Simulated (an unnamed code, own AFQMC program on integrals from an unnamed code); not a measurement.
# The silicon atom (triplet): AFQMC on the coupled-cluster ladder, def2-TZVPP, part 2 of 2

unnamed code, Gaussian basis, and an in-house AFQMC program on its integrals; all values are calculated; def2-TZVPP, frozen cores. The steps go on from the part before.

### Step 11. Full CI (quintet)

File in.yaml:

```yaml
crystal:
  periodic: [false, false, false]
  atoms:
    - {symbol: Si, position_ang: [0.000000, 0.000000, 0.000000]}
basis:
  gaussian: {orbitals: def2-TZVPP}
magnetization: {spin_polarized: false, initial_magnetization: 4}
correlation: {method: fci, electrons: outside_noble_gas}
```

The run is started by

```sh
$ dft run in.yaml --threads 1 --pin off --events-out ev --progress --plain --max-ram 24576MiB --backend cuda --devices 0, --max-vram 18GiB
```

Output:

```text
Functional definition: HF
  name "HF"
  cite "Fock, Z. Phys. 61, 126 (1930) doi:10.1007/BF01340294"
  parent pbe
  exchange = exact_x
  correlation = 0
376 factors; integrals over basis functions are off by at most 3.9e-8 eV
mean field evaluation 1: about -7856.2010 eV, gradient 8.6e0 eV
mean field evaluation 2: about -7856.2010 eV, gradient 8.6e0 eV
mean field evaluation 4: about -7857.4174 eV, gradient 3.4e-1 eV
mean field evaluation 8: about -7857.4197 eV, gradient 3.3e-6 eV
mean field -7857.41966750 eV, -288.7548468302 hartree, gradient 2.1e-6 eV, S^2 6.000000; 0 other end points of the search recorded, 0 dependent functions left out
mean field evaluation 16: about -7857.4261 eV, gradient 1.4e-1 eV
5 core orbitals not correlated: weight in the atoms' cores, before any rotation towards them, 1.000 or more for the frozen orbitals, at most 0.000 for the correlated occupied ones
reference -7857.41966750 eV, -288.7548468302 hartree; 4, 0 occupied and 33, 37 virtual orbitals, 376 factors
state -7858.25043952 eV, -288.7853771390 hartree
Total energy: -7858.25043952 eV, -288.7853771390 hartree
```

Run time: 6 s. Hardware: 1 × NVIDIA H100 80GB HBM3 with 1 thread of AMD EPYC 7R13 (Zen 3), shared host; peak host memory 1.5 GiB.

From the report: 8,409 determinants, symmetry Au.

### Step 12. CCSDT(Q) on UHF

File in.yaml:

```yaml
crystal:
  periodic: [false, false, false]
  atoms:
    - {symbol: Si, position_ang: [0.000000, 0.000000, 0.000000]}
basis:
  gaussian: {orbitals: def2-TZVPP}
magnetization: {spin_polarized: true, initial_magnetization: 2}
correlation: {method: ccsdt_q, electrons: outside_noble_gas}
```

The command is unchanged.

Output (excerpt; [...] marks lines left out):

```text
Functional definition: HF
  name "HF"
  cite "Fock, Z. Phys. 61, 126 (1930) doi:10.1007/BF01340294"
  parent pbe
[...]
376 factors; integrals over basis functions are off by at most 3.9e-8 eV
[...]
mean field -7860.03177516 eV, -288.8508400163 hartree, gradient 7.7e-6 eV, S^2 2.015074; 6 other end points of the search recorded, 0 dependent functions left out
5 core orbitals not correlated: weight in the atoms' cores, before any rotation towards them, 1.000 or more for the frozen orbitals, at most 0.000 for the correlated occupied ones
reference -7860.03177516 eV, -288.8508400163 hartree; 3, 1 occupied and 34, 36 virtual orbitals, 376 factors
second order -1.52487995 eV of doubles, -0.00000000 eV of singles
cycle   1  -1.86437091 eV  change   -3.4e-1 eV  update   6.0e-2
[...]
cycle  11  -2.11232898 eV  change   -1.3e-8 eV  update   4.0e-7
perturbative correction -0.00164234 eV, -0.0000603548 hartree
Total energy: -7862.14574648 eV, -288.9285270293 hartree
```

It took 2.5 s on 1 × NVIDIA H100 80GB HBM3 with 1 thread of AMD EPYC 7R13 (Zen 3), shared host; peak host memory 1.5 GiB.

From the report: ⟨S²⟩ of the determinant 2.015 (pure triplet: 2.00); correlation -2.1140 eV; T1 0.012; largest double amplitude 0.10.

### Step 13. Phaseless AFQMC, CISD trial on UHF

It reads the integrals that the CCSD(T) run on this determinant wrote.

The run is started by

```sh
$ afqmc ham --method phaseless --trial cisd --walkers 4000 --populations 20 --least-time 60 --time-step 0.005 --steps-per-block 50 --equilibration-blocks 28 --max-blocks 4000 --target-error 7e-05 --factor-cut 1e-05 --start spin_pure --seed 6321 --release-times 0.24,0.5,1,1.5 --release-step 0.02 --release-every 3 --taylor-order 6
```

Output:

```text
orbitals 37  electrons 3 1  factors 239 of 245
reference energy -288.85084001 Eh
CCSD correlation -0.07437310 Eh in 9 cycles, weight of the determinant in the CISD state 0.9316
energy of the start -288.925129 Eh
 block  time / (1/Eh)  mean weight  energy / Eh
     1     0.250  1.0000  -288.925270
     2     0.500  1.0000  -288.925639
     3     0.750  1.0000  -288.926076
     4     1.000  0.9999  -288.926483
     5     1.250  0.9999  -288.926810
     6     1.500  0.9999  -288.927147
     7     1.750  0.9999  -288.927429
     8     2.000  1.0001  -288.927643
     9     2.250  1.0001  -288.927686
    10     2.500  1.0000  -288.927886
    11     2.750  0.9999  -288.927924
    12     3.000  1.0000  -288.927985
    13     3.250  1.0000  -288.928032
    14     3.500  1.0001  -288.928295
    15     3.750  1.0001  -288.928309
    16     4.000  1.0000  -288.928298
    17     4.250  1.0001  -288.928173
    18     4.500  1.0000  -288.928388
    19     4.750  1.0001  -288.928507
    20     5.000  0.9999  -288.928216
    21     5.250  1.0000  -288.928278
    22     5.500  0.9999  -288.928241
    23     5.750  1.0000  -288.928398
    24     6.000  1.0001  -288.928414
    25     6.250  1.0001  -288.928241
    26     6.500  1.0000  -288.928990
    27     6.750  1.0000  -288.928266
    28     7.000  1.0000  -288.928364
    29     7.250  1.0000  -288.928129
    30     7.500  0.9998  -288.928228
    31     7.750  1.0002  -288.928363
    32     8.000  0.9999  -288.928401
    33     8.250  1.0000  -288.928593
    34     8.500  0.9999  -288.928396
    35     8.750  1.0001  -288.928445
    36     9.000  1.0000  -288.928267
    37     9.250  0.9999  -288.928213
    38     9.500  1.0000  -288.928458
    39     9.750  1.0002  -288.928334
    40    10.000  1.0001  -288.928318
    41    10.250  1.0000  -288.928316
    42    10.500  1.0001  -288.928319
    43    10.750  0.9996  -288.928270
    44    11.000  1.0000  -288.928231
    45    11.250  0.9998  -288.928214
    46    11.500  0.9998  -288.928262
    47    11.750  1.0001  -288.928135
    48    12.000  0.9997  -288.928233
    49    12.250  1.0000  -288.928163
    50    12.500  1.0000  -288.928241
    51    12.750  1.0001  -288.928255
    52    13.000  1.0001  -288.928320
    53    13.250  0.9997  -288.928195
    54    13.500  1.0001  -288.928389
    55    13.750  1.0001  -288.928400
    56    14.000  1.0000  -288.928123
    57    14.250  1.0000  -288.928292
    58    14.500  0.9999  -288.928317
    59    14.750  0.9999  -288.928400
    60    15.000  1.0000  -288.928581
    61    15.250  1.0001  -288.928387
    62    15.500  1.0001  -288.927222
    63    15.750  1.0000  -288.928275
    64    16.000  1.0000  -288.928332
    65    16.250  1.0001  -288.928311
    66    16.500  0.9999  -288.928495
    67    16.750  0.9998  -288.928378
    68    17.000  1.0000  -288.928379
    69    17.250  0.9999  -288.928195
    70    17.500  0.9998  -288.928219
    71    17.750  1.0000  -288.928128
    72    18.000  1.0001  -288.928338
    73    18.250  1.0000  -288.928336
    74    18.500  0.9998  -288.928399
    75    18.750  1.0000  -288.928659
    76    19.000  0.9999  -288.928514
    77    19.250  0.9999  -288.928368
    78    19.500  1.0000  -288.928286
error from the spread of 20 populations
released: time / (1/Eh)  energy / Eh  error  mean overlap
  0.24  -288.928346  0.000053  1.0005
  0.50  -288.928401  0.000035  0.9992
  1.00  -288.928486  0.000027  0.9983
  1.50  -288.928488  0.000023  0.9979
energy -288.928300 +/- 0.000057 Eh
```

Energy -7862.1396 ± 0.0016 eV. Caveats: constraint bias not in the error.

### Step 14. Phaseless AFQMC, single-determinant trial on UHF

It reads the integrals that the CCSD(T) run on this determinant wrote.

The run is started by

```sh
$ afqmc ham --method phaseless --trial hf --walkers 4000 --populations 20 --least-time 40 --time-step 0.005 --steps-per-block 20 --equilibration-blocks 112 --max-blocks 4000 --target-error 0.00036 --factor-cut 1e-05 --start spin_pure --seed 3531 --taylor-order 6
```

Output:

```text
orbitals 37  electrons 3 1  factors 239 of 245
reference energy -288.85084001 Eh
CCSD correlation -0.07437310 Eh in 9 cycles, weight of the determinant in the CISD state 0.9316
energy of the start -288.850977 Eh
 block  time / (1/Eh)  mean weight  energy / Eh
     1     0.100  1.0001  -288.860441
     2     0.200  1.0003  -288.868498
     3     0.300  1.0003  -288.874973
     4     0.400  1.0003  -288.880453
     5     0.500  1.0003  -288.885195
     6     0.600  1.0003  -288.889994
     7     0.700  1.0001  -288.893642
     8     0.800  1.0004  -288.897468
     9     0.900  1.0002  -288.900372
    10     1.000  1.0001  -288.903321
    19     1.900  1.0000  -288.916583
    28     2.800  1.0000  -288.921537
    37     3.700  1.0001  -288.923558
    46     4.600  1.0000  -288.928604
    55     5.500  1.0001  -288.927495
    64     6.400  0.9999  -288.926176
    73     7.300  1.0001  -288.925853
    82     8.200  0.9999  -288.923902
    91     9.100  1.0001  -288.924002
   100    10.000  1.0002  -288.925238
   109    10.900  0.9999  -288.927464
   118    11.800  1.0001  -288.925686
   127    12.700  0.9999  -288.924069
   136    13.600  1.0002  -288.925989
   145    14.500  1.0000  -288.927267
   154    15.400  0.9999  -288.926283
   163    16.300  1.0003  -288.927147
   172    17.200  1.0003  -288.928893
   181    18.100  1.0000  -288.925012
   190    19.000  0.9998  -288.924365
   199    19.900  0.9997  -288.926487
   208    20.800  1.0000  -288.922416
   217    21.700  1.0001  -288.925107
   226    22.600  1.0001  -288.924699
   235    23.500  1.0002  -288.923247
   244    24.400  0.9999  -288.924191
   253    25.300  0.9999  -288.923670
   262    26.200  1.0002  -288.922182
   271    27.100  0.9998  -288.923912
   280    28.000  1.0003  -288.924155
   289    28.900  1.0001  -288.923626
   298    29.800  1.0002  -288.925426
   307    30.700  0.9999  -288.924637
   316    31.600  0.9999  -288.924940
   325    32.500  0.9997  -288.924665
   334    33.400  0.9997  -288.923293
   343    34.300  0.9999  -288.923441
   352    35.200  1.0002  -288.922573
   361    36.100  0.9996  -288.923403
   370    37.000  1.0000  -288.924521
error from the spread of 20 populations
energy -288.924507 +/- 0.000359 Eh
```

Energy -7862.0363 ± 0.0098 eV. Caveats: constraint bias not in the error.

### Step 15. Free-projection AFQMC, CISD trial on UHF

It reads the integrals that the CCSD(T) run on this determinant wrote.

The run is started by

```sh
$ afqmc ham --method free --trial cisd --walkers 4000 --time-step 0.03 --max-blocks 4000 --target-error 0.00014 --factor-cut 1e-05 --seed 1646 --times 0,0.3,0.6,1.2,1.8,2.4,3.6,4.8,6 --taylor-order 8
```

Output:

```text
orbitals 37  electrons 3 1  factors 239 of 245
reference energy -288.85084001 Eh
CCSD correlation -0.07437310 Eh in 9 cycles, weight of the determinant in the CISD state 0.9316
repeat  energy at the last time / Eh  error
    10  -288.928565  0.000042
    20  -288.928559  0.000030
    30  -288.928546  0.000026
time / (1/Eh)  energy / Eh  error  mean overlap
  0.00  -288.925215  0.000002  1.0733
  0.30  -288.926690  0.000007  1.0744
  0.60  -288.927441  0.000009  1.0747
  1.20  -288.928097  0.000010  1.0748
  1.80  -288.928356  0.000013  1.0737
  2.40  -288.928443  0.000013  1.0769
  3.60  -288.928516  0.000017  1.0813
  4.80  -288.928530  0.000023  1.0816
  6.00  -288.928547  0.000025  1.0828
energy -288.928547 +/- 0.000025 Eh
```

Energy -7862.1463 ± 0.0007 eV. Caveats: remainder of the start not in the error.

### Step 16. All levels side by side

The full CI on restricted orbitals is not used as the yardstick for these unrestricted rows.

On the UHF determinant, counted from CCSDT(Q) (a yardstick, not exact):

| level | energy (eV) | from CCSDT(Q) (meV) | statistical error (meV) |
| --- | --- | --- | --- |
| HF | -7860.0318 | +2114.0 |  |
| MP2 | -7861.5567 | +589.1 |  |
| CCSD | -7862.0556 | +90.2 |  |
| CCSD(T) | -7862.1233 | +22.5 |  |
| CCSDT(Q) | -7862.1457 | 0.0 |  |
| Phaseless AFQMC, CISD trial, step 0.005, 4000 walkers | -7862.1396 | +6.2 | 1.6 |
| Phaseless AFQMC, single-determinant trial, step 0.005, 4000 walkers | -7862.0363 | +109.4 | 9.8 |
| Free-projection AFQMC, CISD trial, step 0.03, 4000 walkers | -7862.1463 | -0.6 | 0.7 |

The functionals' totals stand on their own zeros and serve differences with other points: PBE -7870.156 eV; r2SCAN -7873.377 eV; PBE0 -7870.879 eV; B3LYP -7874.760 eV; wB97M-V -7873.683 eV; B2PLYP -7870.984 eV.

### Step 17. What came out

The summary covers parts 1 to 2.

```
                                                      quantity             value
                                  CCSD(T) on UHF from CCSDT(Q)         +22.5 meV
              Phaseless AFQMC, CISD trial on UHF from CCSDT(Q)    +6.2 ± 1.6 meV
Phaseless AFQMC, single-determinant trial on UHF from CCSDT(Q)  +109.4 ± 9.8 meV
        Free-projection AFQMC, CISD trial on UHF from CCSDT(Q)    -0.6 ± 0.7 meV
```

**Reading.** On UHF the phaseless walk with the CISD trial lies +6.2 meV from CCSDT(Q), 4 times its error bar. A single-determinant trial moves the result by +103.2 meV. Free projection has no constraint; at the last time it gives -0.6 ± 0.7 meV, and from a start that isn't spin pure other spins can mix in. Error bars are statistical and leave out the constraint, the time step and what remains of the start.
